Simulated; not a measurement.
# BrH₆N₃Ti: one molecule under many settings, part 2 of 2

Gaussian basis; the settings change from run to run. The steps go on from the part before.

### 6 PBEsol/def2-SVP

Options: atoms shaken by 0.08 Å, D4 dispersion.

in.yaml

```yaml
crystal:
  periodic: [false, false, false]
  atoms:
    - {symbol: N, position_ang: [-1.711612, 0.582661, -0.542298]}
    - {symbol: Ti, position_ang: [0.254871, 0.435645, -0.064479]}
    - {symbol: N, position_ang: [0.116494, -0.604508, 1.712197]}
    - {symbol: N, position_ang: [1.179180, -0.733359, -1.246157]}
    - {symbol: Br, position_ang: [1.386873, 2.542214, 0.462491]}
    - {symbol: H, position_ang: [-2.392146, 1.172268, -0.249080]}
    - {symbol: H, position_ang: [-2.096195, 0.292960, -1.427585]}
    - {symbol: H, position_ang: [0.948939, -0.869038, 2.395016]}
    - {symbol: H, position_ang: [-0.645174, -1.093375, 2.020261]}
    - {symbol: H, position_ang: [1.390075, -0.325411, -2.193544]}
    - {symbol: H, position_ang: [1.539849, -1.700129, -1.154909]}
basis:
  gaussian: {orbitals: def2-SVP}
hamiltonian: {xc: {name: PBEsol}, dispersion: d4}
output: {forces: true}
```

Command:

```
dft run in.yaml --threads 4 --pin off --events-out ev --progress --plain --max-ram 11315MiB
```

Log (excerpt; [...] marks lines left out):

```text
Functional definition: PBEsol
  name "PBEsol"
  cite "Perdew et al., Phys. Rev. Lett. 100, 136406 (2008) doi:10.1103/PhysRevLett.100.136406"
  cite "Perdew, Burke & Ernzerhof, Phys. Rev. Lett. 77, 3865 (1996) doi:10.1103/PhysRevLett.77.3865"
  parent pbesol
[...]
1589 factors; their error is unknown
[...]
mean field -97607.72491526 eV, -3587.0177297438 hartree, gradient 1.4e-5 eV, S^2 0.000000; 0 other end points of the search recorded, 0 dependent functions left out
[...]
reference -97607.72499551 eV, -3587.0177326928 hartree; 42, 42 occupied and 93, 93 virtual orbitals, 1589 factors
Total energy: -97607.82049497 eV, -3587.0212422330 hartree
Atom 0 at    -1.711612     0.582661    -0.542298 Å, force     5.354233    -2.484712    -0.814451 eV/Å
Atom 1 at     0.254871     0.435645    -0.064479 Å, force    -1.939406    -1.632449     2.326083 eV/Å
Atom 2 at     0.116494    -0.604508     1.712197 Å, force     5.308169     2.475894    -1.988027 eV/Å
Atom 3 at     1.179180    -0.733359    -1.246157 Å, force    -0.436356     0.975338    -0.183749 eV/Å
Atom 4 at     1.386873     2.542214     0.462491 Å, force    -0.313268    -0.643905    -0.333511 eV/Å
Atom 5 at    -2.392146     1.172268    -0.249080 Å, force    -2.833900     3.122313     2.190106 eV/Å
Atom 6 at    -2.096195     0.292960    -1.427585 Å, force     0.089819    -0.842492    -1.071774 eV/Å
Atom 7 at     0.948939    -0.869038     2.395016 Å, force    -1.751770     0.869745    -1.776175 eV/Å
Atom 8 at    -0.645174    -1.093375     2.020261 Å, force    -3.308313    -1.808736     1.014833 eV/Å
Atom 9 at     1.390075    -0.325411    -2.193544 Å, force    -0.019892    -0.466408     0.669556 eV/Å
Atom 10 at     1.539849    -1.700129    -1.154909 Å, force    -0.149315     0.435413    -0.032891 eV/Å
Dipole moment:    -0.214859    -0.607456    -0.338304 e Å
```

It took 2.6 s on 4 threads of Arm Neoverse V1, shared host.

Largest force 6.185 eV/Å, dipole 3.50 D.

### 7 B97/cc-pVTZ-DK

in.yaml

```yaml
crystal:
  periodic: [false, false, false]
  atoms:
    - {symbol: N, position_ang: [-1.555957, 0.608515, -0.516416]}
    - {symbol: Ti, position_ang: [0.203444, 0.371144, 0.068985]}
    - {symbol: N, position_ang: [0.131707, -0.659344, 1.627012]}
    - {symbol: N, position_ang: [1.082696, -0.649515, -1.227053]}
    - {symbol: Br, position_ang: [1.305063, 2.470303, 0.443200]}
    - {symbol: H, position_ang: [-2.187147, 1.276577, -0.092516]}
    - {symbol: H, position_ang: [-1.966262, 0.212508, -1.349044]}
    - {symbol: H, position_ang: [0.926470, -0.773932, 2.243145]}
    - {symbol: H, position_ang: [-0.697958, -1.057481, 2.041238]}
    - {symbol: H, position_ang: [1.415866, -0.256783, -2.098346]}
    - {symbol: H, position_ang: [1.407279, -1.598992, -1.119406]}
basis:
  gaussian: {orbitals: cc-pVTZ-DK}
hamiltonian: {xc: {name: B97}}
output: {forces: true}
```

The command is unchanged.

Log (excerpt; [...] marks lines left out):

```text
Functional definition: B97
  name "B97"
  cite "Becke, J. Chem. Phys. 107, 8554 (1997) doi:10.1063/1.475007"
[...]
      + integral(e_c_pw_opposite_spin*poly(b97_u_opposite, cos0, cos1, cos2))
1864 factors; their error is unknown
[...]
mean field -98724.12936057 eV, -3628.0448363828 hartree, gradient 6.7e-5 eV, S^2 0.000000; 0 other end points of the search recorded, 0 dependent functions left out
[...]
reference -98724.12940801 eV, -3628.0448381260 hartree; 42, 42 occupied and 243, 243 virtual orbitals, 1864 factors
Total energy: -98724.12940801 eV, -3628.0448381260 hartree
Relativity: scalar
Atom 0 at    -1.555957     0.608515    -0.516416 Å, force    -0.179346     0.011864    -0.060652 eV/Å
Atom 1 at     0.203444     0.371144     0.068985 Å, force     0.084700     0.161640     0.028187 eV/Å
Atom 2 at     0.131707    -0.659344     1.627012 Å, force    -0.013993    -0.112928     0.152049 eV/Å
Atom 3 at     1.082696    -0.649515    -1.227053 Å, force     0.081039    -0.113093    -0.129050 eV/Å
Atom 4 at     1.305063     2.470303     0.443200 Å, force     0.086925     0.165618     0.029576 eV/Å
Atom 5 at    -2.187147     1.276577    -0.092516 Å, force    -0.075384     0.045016     0.012280 eV/Å
Atom 6 at    -1.966262     0.212508    -1.349044 Å, force    -0.065671    -0.011442    -0.062066 eV/Å
Atom 7 at     0.926470    -0.773932     2.243145 Å, force     0.045471    -0.028784     0.070391 eV/Å
Atom 8 at    -0.697958    -1.057481     2.041238 Å, force    -0.046898    -0.043966     0.064663 eV/Å
Atom 9 at     1.415866    -0.256783    -2.098346 Å, force     0.039053     0.001480    -0.079410 eV/Å
Atom 10 at     1.407279    -1.598992    -1.119406 Å, force     0.044104    -0.075407    -0.025968 eV/Å
Dipole moment:    -0.302364    -0.576083    -0.102671 e Å
```

Run time: 19 s. Hardware: 4 threads of Arm Neoverse V1, shared host; peak memory 1.3 GiB.

Largest force 0.190 eV/Å, dipole 3.16 D.

### 8 revPBE0/def2-mTZVP

This run has unrestricted orbitals.

in.yaml, as its differences from that of step 7:

```diff
@@ -15,4 +15,5 @@
 basis:
-  gaussian: {orbitals: cc-pVTZ-DK}
-hamiltonian: {xc: {name: B97}}
+  gaussian: {orbitals: def2-mTZVP}
+magnetization: {spin_polarized: true, initial_magnetization: 0}
+hamiltonian: {xc: {name: revPBE0}}
 output: {forces: true}
```

Same command.

Log (excerpt; [...] marks lines left out):

```text
Functional definition: revPBE0
  name "revPBE0"
  cite "Zhang & Yang, Phys. Rev. Lett. 80, 890 (1998) doi:10.1103/PhysRevLett.80.890"
  cite "Adamo & Barone, J. Chem. Phys. 110, 6158 (1999) doi:10.1063/1.478522"
  cite "Perdew, Burke & Ernzerhof, Phys. Rev. Lett. 77, 3865 (1996) doi:10.1103/PhysRevLett.77.3865"
[...]
1339 factors; integrals over basis functions are off by at most 1.0e-3 eV
[...]
mean field -97725.22899352 eV, -3591.3359249725 hartree, gradient 4.6e-5 eV, S^2 0.000000; 0 other end points of the search recorded, 0 dependent functions left out
[...]
reference -97725.22903674 eV, -3591.3359265609 hartree; 42, 42 occupied and 102, 102 virtual orbitals, 1339 factors
Total energy: -97725.22903674 eV, -3591.3359265609 hartree
Atom 0 at    -1.555957     0.608515    -0.516416 Å, force    -0.121867    -0.018675    -0.006724 eV/Å
Atom 1 at     0.203444     0.371144     0.068985 Å, force     0.022317     0.042620     0.006954 eV/Å
Atom 2 at     0.131707    -0.659344     1.627012 Å, force     0.007801    -0.100684     0.071281 eV/Å
Atom 3 at     1.082696    -0.649515    -1.227053 Å, force     0.012993    -0.073535    -0.098336 eV/Å
Atom 4 at     1.305063     2.470303     0.443200 Å, force     0.144768     0.275930     0.049219 eV/Å
Atom 5 at    -2.187147     1.276577    -0.092516 Å, force    -0.102800     0.083599     0.023265 eV/Å
Atom 6 at    -1.966262     0.212508    -1.349044 Å, force    -0.072938    -0.031024    -0.108048 eV/Å
Atom 7 at     0.926470    -0.773932     2.243145 Å, force     0.078002    -0.026181     0.106414 eV/Å
Atom 8 at    -0.697958    -1.057481     2.041238 Å, force    -0.094474    -0.053124     0.078882 eV/Å
Atom 9 at     1.415866    -0.256783    -2.098346 Å, force     0.065349     0.020259    -0.115693 eV/Å
Atom 10 at     1.407279    -1.598992    -1.119406 Å, force     0.060848    -0.119185    -0.007213 eV/Å
Dipole moment:    -0.320011    -0.609696    -0.108654 e Å
```

It took 6 s on 4 threads of Arm Neoverse V1, shared host; peak memory 0.57 GiB.

Largest force 0.315 eV/Å, dipole 3.35 D, ⟨S²⟩ 0.000.

### 9 PBE/x2c-TZVPPall

Set apart from the defaults: unrestricted orbitals, atoms shaken by 0.08 Å, finite nuclei, a point charge of 1.00 e beside it, the search for lower states set to full.

in.yaml

```yaml
crystal:
  periodic: [false, false, false]
  atoms:
    - {symbol: N, position_ang: [-1.659243, 0.542348, -0.499229]}
    - {symbol: Ti, position_ang: [0.228058, 0.432680, 0.021927]}
    - {symbol: N, position_ang: [0.031352, -0.672875, 1.648614]}
    - {symbol: N, position_ang: [1.013094, -0.679936, -1.098624]}
    - {symbol: Br, position_ang: [1.225798, 2.391546, 0.535037]}
    - {symbol: H, position_ang: [-2.119143, 1.224675, 0.004211]}
    - {symbol: H, position_ang: [-1.779080, 0.127433, -1.400024]}
    - {symbol: H, position_ang: [0.952402, -0.733951, 2.292721]}
    - {symbol: H, position_ang: [-0.586326, -1.127287, 2.098415]}
    - {symbol: H, position_ang: [1.474257, -0.312225, -1.962677]}
    - {symbol: H, position_ang: [1.257602, -1.447868, -1.047130]}
basis:
  gaussian: {orbitals: x2c-TZVPPall, nuclear_model: gaussian, point_charges: [{charge: 1.00, position_ang: [5.520, 0.702, -0.735]}]}
magnetization: {spin_polarized: true, initial_magnetization: 0}
hamiltonian: {xc: {name: PBE}}
scf: {lower_state_search: full}
output: {forces: true}
```

The command is unchanged.

Log (excerpt; [...] marks lines left out):

```text
Functional definition: PBE
  name "PBE"
  cite "Perdew, Burke & Ernzerhof, Phys. Rev. Lett. 77, 3865 (1996) doi:10.1103/PhysRevLett.77.3865"
  parent pbe
[...]
1630 factors; their error is unknown
[...]
mean field -98707.52270714 eV, -3627.4345531254 hartree, gradient 1.8e-5 eV, S^2 0.000000; 5 other end points of the search recorded, 0 dependent functions left out
[...]
reference -98707.52275749 eV, -3627.4345549758 hartree; 42, 42 occupied and 247, 247 virtual orbitals, 1630 factors
Total energy: -98707.52275749 eV, -3627.4345549758 hartree
Relativity: scalar
Atom 0 at    -1.659243     0.542348    -0.499229 Å, force     4.604089    -1.855322     0.038371 eV/Å
Atom 1 at     0.228058     0.432680     0.021927 Å, force    -4.716517    -1.103717     3.607756 eV/Å
Atom 2 at     0.031352    -0.672875     1.648614 Å, force     9.133518     4.889580    -3.397862 eV/Å
Atom 3 at     1.013094    -0.679936    -1.098624 Å, force    -2.554547    15.615289    -4.778293 eV/Å
Atom 4 at     1.225798     2.391546     0.535037 Å, force     1.311073     2.043307     0.326582 eV/Å
Atom 5 at    -2.119143     1.224675     0.004211 Å, force    -2.163131     1.729745     0.410649 eV/Å
Atom 6 at    -1.779080     0.127433    -1.400024 Å, force    -1.313427     0.294289    -0.526590 eV/Å
Atom 7 at     0.952402    -0.733951     2.292721 Å, force    -2.370596     0.269373    -1.771616 eV/Å
Atom 8 at    -0.586326    -1.127287     2.098415 Å, force    -6.288445    -4.200771     3.930824 eV/Å
Atom 9 at     1.474257    -0.312225    -1.962677 Å, force    -0.670093     0.062745     0.499062 eV/Å
Atom 10 at     1.257602    -1.447868    -1.047130 Å, force     5.135415   -17.810647     1.598300 eV/Å
Dipole moment:    -0.352571    -0.379723    -0.176308 e Å
```

Wall time 30 s (4 threads of Arm Neoverse V1, shared host); peak memory 1.2 GiB.

Largest force 18.605 eV/Å, dipole 2.63 D, ⟨S²⟩ 0.000.

### 10 All runs side by side

| level | charge | multiplicity | geometry | functions | energy (eV) | time |
| --- | --- | --- | --- | --- | --- | --- |
| r2SCAN0/ANO-RCC-VTZP | 0 | 1 | relaxed | 276 | -98725.603 | 31 s |
| PBEsol/x2c-TZVPPall | 0 | 3 | shaken | 289 | -98614.737 | 35 s |
| r2SCAN50/def2-mTZVP | 0 | 1 | shaken | 144 | -97728.020 | 5.5 s |
| BHLYP/def2-SVPD | 0 | 1 | relaxed | 183 | -97715.902 | 11 s |
| PBEsol/def2-SVP | 0 | 1 | shaken | 135 | -97607.820 | 2.6 s |
| B97/cc-pVTZ-DK | 0 | 1 | relaxed | 285 | -98724.129 | 19 s |
| revPBE0/def2-mTZVP | 0 | 1 | relaxed | 144 | -97725.229 | 6 s |
| PBE/x2c-TZVPPall | 0 | 1 | shaken, point charge | 289 | -98707.523 | 30 s |

### 11 Summary of results

The summary covers parts 1 to 2.

```
                                         quantity                      value
                                             runs                          8
                                         quickest     PBEsol/def2-SVP, 2.6 s
                                          slowest  PBEsol/x2c-TZVPPall, 35 s
spread of total energies, same state and geometry                  1009.7 eV
                  dipole, same state and geometry             3.16 to 3.35 D
```

PBEsol/x2c-TZVPPall took 13 times as long as PBEsol/def2-SVP. The jobs differ in tasks and options as well as level. The totals spread over 1010 eV; they can't be compared across methods or bases. Some of these runs are scalar-relativistic and others not, which shifts the totals of all-electron atoms past neon by several eV an atom and more; core potentials, where a basis has them, take the core out of the total altogether. At the PBE0-D4/def2-TZVP geometry and in the same state, the sound runs without point charges leave forces up to 0.42 eV/Å (BHLYP/def2-SVPD), against 6.2 eV/Å where the atoms were moved. At that geometry and state the dipole changes by 6 % between the lowest and highest value.
